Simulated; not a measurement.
# NaNiO2: magnetic states, part 2 of 2

Aim: for NaNiO2, compare magnetic states; the runs are relaxing the atoms and single point.

DFT PBE+U, scalar-relativistic, plane waves, PAW. Earlier steps stand in the parts before.

## 5. Single point: moments +−, mesh 7×12×6

It takes the final geometry of step 2: starting moments are set anew; a supercell is built; starting moments are set anew.

Contents of input.yaml:

```yaml
crystal:
  lattice:
    - [5.3087, 0.0, 0.0]
    - [0.0, 2.8413, 0.0]
    - [-1.9450532801, 0.0, 5.2161534427]
  atoms:
    - { symbol: Na, position: [0.5, 0.0, 0.5] }
    - { symbol: Na, position: [0.0, 0.5, 0.5] }
    - { symbol: Ni, position: [0.0, 0.0, 0.0], spin: 1.0 }
    - { symbol: Ni, position: [0.5, 0.5, 0.0], spin: -1.0 }
    - { symbol: O, position: [0.2858881265, 0.0, 0.8008613652] }
    - { symbol: O, position: [0.7858881265, 0.5, 0.8008613652] }
    - { symbol: O, position: [0.7141118735, 0.0, 0.1991386348] }
    - { symbol: O, position: [0.2141118735, 0.5, 0.1991386348] }
magnetization:
  spin_polarized: true
scf:
  occupations: { method: gaussian, width: 0.02 }
  convergence: { dr2_threshold: 1.0e-10 }
output:
  forces: true
  stress: true
  populations: true
  write_density: true
  write_potential: true
  elf: true
  volumetric_format: npy
hamiltonian:
  hubbard: { sites: [{ species: Ni, l: d, u_eff: 4.0 }] }
  xc: pbe
kpoints:
  mp_grid: { grid: [7, 12, 6] }
```

Launch:

```bash
$ dft run input.yaml --threads 2 --pin off --max-ram 6144MiB --backend cpu --events-out ev --progress --plain --runs-dir out
```

What it wrote, shortened:

```text
Warning: RAYON_NUM_THREADS=2 ignored (pool sized by the plan → 2); use --threads N
Na: projections on atomic orbitals take those of the free atom [He] 2s2 2p6 3s1, of charge +0.00 (hamiltonian.pseudopotentials.projection_atoms); the dataset's partial waves leave at most 1.8e-8 of an orbital's norm unspanned inside its sphere
Ni: projections on atomic orbitals take those of the free atom [Ne] 3s2 3p6 3d8 4s2, of charge +0.00 (hamiltonian.pseudopotentials.projection_atoms); the dataset's partial waves leave at most 1.6e-6 of an orbital's norm unspanned inside its sphere
O: projections on atomic orbitals take those of the free atom [He] 2s2 2p4, of charge +0.00 (hamiltonian.pseudopotentials.projection_atoms); the dataset's partial waves leave at most 1.9e-8 of an orbital's norm unspanned inside its sphere
[...]
Pseudopotentials: kind: paw
[...]
  atom   3  Ni    -0.00000000     0.00000000    -0.00000000
  atom   4  Ni     0.00000000     0.00000000     0.00000000
  atom   5  O      0.00334788     0.00000000    -0.02494767
  atom   6  O      0.00334788     0.00000000    -0.02494767
  atom   7  O     -0.00334788     0.00000000     0.02494767
  atom   8  O     -0.00334788     0.00000000     0.02494767
[...]
--- Stress (GPa, compression-positive) ---
        6.522643       0.000000      -0.321321
        0.000000       5.478209      -0.000000
       -0.321334      -0.000000       4.266179
  P = ⅓ Tr σ = 5.4223 GPa (54.223 kbar)
--- Band table (eV; the first three rows and the last of 308) ---
[...]
Occupation matrices written to <dir>
--- Löwdin populations: 8 sites ---
  site symbol       q [e]    m [muB]
     0     Na      8.2655     0.0051
     1     Na      8.2655    -0.0051
     2     Ni     16.7890     0.9081
     3     Ni     16.7890    -0.9081
     4      O      6.8959     0.1530
     5      O      6.8959    -0.1530
     6      O      6.8959     0.1530
     7      O      6.8959    -0.1530
  spilling = 0.003938 (of n_electrons = 78.000000)
```

Wall time 41 s (2 threads of Intel Xeon Platinum 8488C (Sapphire Rapids), shared host); peak memory 1.3 GiB.

Per atom:

```tsv
atom	moment in the atom's sphere (μB)	Löwdin electrons
Na1	0.00	8.27
Na2	0.00	8.27
Ni3	0.90	16.79
Ni4	-0.90	16.79
O5	0.13	6.90
O6	-0.13	6.90
O7	0.13	6.90
O8	-0.13	6.90
```

The Löwdin counts miss 0.31 of the 78 electrons, which the atomic orbitals do not span, so they are no charges.

Density in a lattice plane of the grid's cell (edges 5.31 and 5.57 Å, at 0.000 of the third edge), which holds Na and Ni and O.

Values in e/Å³, 12 rows by 12 columns:
```
12.04  1.53  0.45  1.18  1.95  0.92  0.28  0.12  0.09  0.16  0.91  7.72
 0.57  0.32  1.32  5.66  5.92  1.50  0.24  0.07  0.07  0.14  0.33  0.75
 0.12  0.33  2.09  6.04  4.00  0.66  0.12  0.06  0.07  0.10  0.13  0.12
 0.07  0.23  0.79  1.27  0.61  0.19  0.20  0.25  0.10  0.06  0.06  0.05
 0.04  0.10  0.18  0.18  0.13  0.86  6.37  4.30  0.25  0.04  0.03  0.03
 0.02  0.04  0.05  0.05  0.21  7.22 19.88  7.22  0.21  0.05  0.05  0.04
 0.04  0.03  0.03  0.04  0.25  4.30  6.37  0.86  0.13  0.18  0.18  0.10
 0.07  0.05  0.06  0.06  0.10  0.25  0.20  0.19  0.61  1.27  0.79  0.23
 0.12  0.12  0.13  0.10  0.07  0.06  0.12  0.66  4.00  6.04  2.09  0.33
 0.57  0.75  0.33  0.14  0.07  0.07  0.24  1.50  5.92  5.66  1.32  0.32
12.04  7.72  0.91  0.16  0.09  0.12  0.28  0.92  1.95  1.18  0.45  1.53
60.47 13.17  0.71  0.22  0.27  0.28  0.22  0.28  0.27  0.22  0.71 13.17
```
Columns run along the first of these edges and rows up along the second, over one cell in 12 and 12 even steps from the bottom left corner. Atoms in the plane (fractional): Na at (0.50, 0.50), Ni at (0.00, 0.00), O at (0.29, 0.80), O at (0.71, 0.20).

ELF in the same plane.

Ten even steps from '0' (0.00) to '9' (0.85):
```
6421147776311110012356
4212699888621000012344
2126997689731000011123
1148974589730000001111
1269987899510000000111
1379999996100000000000
0368999840023310000000
0136786301567741000000
0012431026645661000000
0000000156424651000000
0000000166546620134210
0000000147765103687631
0000000013320048999863
1000000000001699999973
1111000000015998789962
1111100000037985479841
2321110000137986799621
4443210000126888996212
6653210011113677741124
8742112332111233211247
```
Columns run along the first of these edges and rows up along the second, over one cell in 22 and 20 even steps from the bottom left corner. Atoms in the plane (fractional): Na at (0.50, 0.50), Ni at (0.00, 0.00), O at (0.29, 0.80), O at (0.71, 0.20).

Both are smooth fields of the valence electrons: close to the nuclei they are not physical.

Spin density (up less down) in a lattice plane of the grid's cell (edges 5.31 and 5.57 Å, at 0.000 of the third edge), which holds Na and Ni and O.

Ten even steps from ' ' (-0.01 e/Å³) to '@' (3.89 e/Å³):
```
++++::                                    ::
  ..                                        
                                            
                                            
                                            
                                            
                                            
                                            
                                            
                                            
                                            
                                            
                                            
                                            
                                            
                                            
                                            
                                          ..
++::                                    ::++
@@**::                                  ::**
```
Columns run along the first of these edges and rows up along the second, over one cell in 22 and 20 even steps from the bottom left corner. Atoms in the plane (fractional): Na at (0.50, 0.50), Ni at (0.00, 0.00), O at (0.29, 0.80), O at (0.71, 0.20).

The highest ELF values outside the cores: 0.87 beside O, off the lines to its neighbours, 0.6 Å from O; 0.87 in the shell around O, 0.7 Å from O.

## 6. Single point: moments ++

It takes the final geometry of step 2: starting moments are set anew; a supercell is built; starting moments are set anew.

input.yaml, as its differences from that of step 5:

```diff
@@ -9,3 +9,3 @@
     - { symbol: Ni, position: [0.0, 0.0, 0.0], spin: 1.0 }
-    - { symbol: Ni, position: [0.5, 0.5, 0.0], spin: -1.0 }
+    - { symbol: Ni, position: [0.5, 0.5, 0.0], spin: 1.0 }
     - { symbol: O, position: [0.2858881265, 0.0, 0.8008613652] }
@@ -23,6 +23,2 @@
   populations: true
-  write_density: true
-  write_potential: true
-  elf: true
-  volumetric_format: npy
 hamiltonian:
```

Launch:

```bash
$ dft run input.yaml --threads 2 --pin off --max-ram 6144MiB --backend cpu --events-out ev --progress --plain --runs-dir out
```

What it wrote, shortened:

```text
Warning: RAYON_NUM_THREADS=2 ignored (pool sized by the plan → 2); use --threads N
Na: projections on atomic orbitals take those of the free atom [He] 2s2 2p6 3s1, of charge +0.00 (hamiltonian.pseudopotentials.projection_atoms); the dataset's partial waves leave at most 1.8e-8 of an orbital's norm unspanned inside its sphere
Ni: projections on atomic orbitals take those of the free atom [Ne] 3s2 3p6 3d8 4s2, of charge +0.00 (hamiltonian.pseudopotentials.projection_atoms); the dataset's partial waves leave at most 1.6e-6 of an orbital's norm unspanned inside its sphere
O: projections on atomic orbitals take those of the free atom [He] 2s2 2p4, of charge +0.00 (hamiltonian.pseudopotentials.projection_atoms); the dataset's partial waves leave at most 1.9e-8 of an orbital's norm unspanned inside its sphere
[...]
[... 1 set-up line as earlier in the session ...]
[...]
  atom   3  Ni     0.00000000     0.00000000     0.00000000
  atom   4  Ni     0.00000000     0.00000000     0.00000000
  atom   5  O      0.00068706     0.00000000     0.00057255
  atom   6  O      0.00068706     0.00000000     0.00057255
  atom   7  O     -0.00068706     0.00000000    -0.00057255
  atom   8  O     -0.00068706     0.00000000    -0.00057255
[...]
--- Stress (GPa, compression-positive) ---
        6.369500       0.000000      -0.312086
       -0.000000       5.336464      -0.000000
       -0.312096      -0.000000       4.193943
  P = ⅓ Tr σ = 5.3000 GPa (53.000 kbar)
--- Band table (eV; the first three rows and the last of 308) ---
[...]
Occupation matrices written to <dir>
--- Löwdin populations: 8 sites ---
  site symbol       q [e]    m [muB]
     0     Na      8.2657     0.0045
     1     Na      8.2657     0.0045
     2     Ni     16.7903     0.8902
     3     Ni     16.7903     0.8902
     4      O      6.8953     0.0515
     5      O      6.8953     0.0515
     6      O      6.8953     0.0515
     7      O      6.8953     0.0515
  spilling = 0.003933 (of n_electrons = 78.000000)
```

Run time: 12 min. Hardware: 2 threads of Intel Xeon Platinum 8488C (Sapphire Rapids), shared host; peak memory 5 GiB.

Site by site:

```tsv
atom	moment in the atom's sphere (μB)	Löwdin electrons
Na1	0.00	8.27
Na2	0.00	8.27
Ni3	0.89	16.79
Ni4	0.89	16.79
O5	0.03	6.90
O6	0.03	6.90
O7	0.03	6.90
O8	0.03	6.90
```

The Löwdin counts miss 0.31 of the 78 electrons, which the atomic orbitals do not span, so they are no charges.

## 7. Single point: moments +−, mesh 12×6×6

It takes the final geometry of step 2: starting moments are set anew; a supercell is built; starting moments are set anew.

Contents of input.yaml:

```yaml
crystal:
  lattice:
    - [2.65435, -1.42065, 0.0]
    - [5.3087, 2.8413, 0.0]
    - [-1.9450532801, 0.0, 5.2161534427]
  atoms:
    - { symbol: Na, position: [0.5, 0.25, 0.5] }
    - { symbol: Na, position: [0.5, 0.75, 0.5] }
    - { symbol: Ni, position: [0.0, 0.0, 0.0], spin: 1.0 }
    - { symbol: Ni, position: [0.0, 0.5, 0.0], spin: -1.0 }
    - { symbol: O, position: [0.2858881265, 0.1429440632, 0.8008613652] }
    - { symbol: O, position: [0.2858881265, 0.6429440632, 0.8008613652] }
    - { symbol: O, position: [0.7141118735, 0.3570559368, 0.1991386348] }
    - { symbol: O, position: [0.7141118735, 0.8570559368, 0.1991386348] }
magnetization:
  spin_polarized: true
scf:
  occupations: { method: gaussian, width: 0.02 }
  convergence: { dr2_threshold: 1.0e-10 }
output:
  forces: true
  stress: true
  populations: true
hamiltonian:
  hubbard: { sites: [{ species: Ni, l: d, u_eff: 4.0 }] }
  xc: pbe
kpoints:
  mp_grid: { grid: [12, 6, 6] }
```

Launch:

```bash
$ dft run input.yaml --threads 2 --pin off --max-ram 6144MiB --backend cpu --events-out ev --progress --plain --runs-dir out
```

What it wrote, shortened:

```text
[...]
SCF converged after 23 iterations
Magnetization: 0.0000 μB (39.0000 up, 39.0000 down)
Absolute magnetization: 2.3112 μB (∫|ρ↑−ρ↓|, with the PAW one-centre terms)
Spin contamination: 1.0588 ħ² per cell (⟨S²⟩ above its minimum at these occupations)
[...]
Free energy (F): -16917.983666 eV
[...]
E sigma→0 (E₀):  -16917.983666 eV
Fermi energy:    9.630217 eV
[...]
--- Forces (eV/Å), atoms counted from 1 ---
  atom   1  Na    -0.00000096    -0.00000173     0.00000050
  atom   2  Na     0.00000096     0.00000173    -0.00000050
  atom   3  Ni     0.00000000     0.00000000     0.00000000
  atom   4  Ni     0.00000000     0.00000000     0.00000000
  atom   5  O     -0.00018826    -0.00099479    -0.00888651
  atom   6  O     -0.00018928    -0.00099533    -0.00888806
  atom   7  O      0.00018928     0.00099533     0.00888806
  atom   8  O      0.00018826     0.00099479     0.00888651
[...]
--- Stress (GPa, compression-positive) ---
        6.447051       0.003551      -0.298209
        0.003554       5.200056      -0.005898
       -0.298215      -0.005897       4.225276
  P = ⅓ Tr σ = 5.2908 GPa (52.908 kbar)
--- Band table (eV; the first three rows and the last of 440) ---
[...]
Occupation matrices written to <dir>
--- Löwdin populations: 8 sites ---
  site symbol       q [e]    m [muB]
     0     Na      8.2656    -0.0000
     1     Na      8.2656    -0.0000
     2     Ni     16.7902     0.8824
     3     Ni     16.7902    -0.8824
     4      O      6.8954     0.1045
     5      O      6.8954    -0.1045
     6      O      6.8954    -0.1045
     7      O      6.8954     0.1045
  spilling = 0.003934 (of n_electrons = 78.000000)
```

Wall time 2.1 min (2 threads of Intel Xeon Platinum 8488C (Sapphire Rapids), shared host); peak memory 1.8 GiB.

Site by site:

```tsv
atom	moment in the atom's sphere (μB)	Löwdin electrons
Na1	0.00	8.27
Na2	0.00	8.27
Ni3	0.87	16.79
Ni4	-0.87	16.79
O5	0.08	6.90
O6	-0.08	6.90
O7	-0.08	6.90
O8	0.08	6.90
```

The Löwdin counts miss 0.31 of the 78 electrons, which the atomic orbitals do not span, so they are no charges.

## 8. The runs side by side

This closing draws on all 2 parts.

```
step   k mesh  volume (Å³/atom)  pressure (GPa)  energy above the lowest (meV/atom)  gap on the mesh (eV)  moment (μB/cell)  largest site moment (μB)     time
   2  12×12×6              9.83             5.3                                 0.0                  0.33              1.00                      0.89  5.3 min
   3  12×12×3              9.83             5.3                                 0.0                  0.51              0.00                      0.88     73 s
   4  12×12×3              9.83             5.3                                 0.0                  0.33              2.00                      0.89   10 min
   5   7×12×6              9.83             5.4                                 0.4                  0.63              0.00                      0.90     41 s
   6   7×12×6              9.83             5.3                                 0.0                  0.32              2.00                      0.89   12 min
   7   12×6×6              9.83             5.3                                 0.9                  0.53              0.00                      0.87  2.1 min
```

What this shows: The two lowest states with PBE+U (U: Ni 4 eV) lie within 0.3 meV/atom. Other magnetic orders or occupations could lie lower; they were not searched in full.
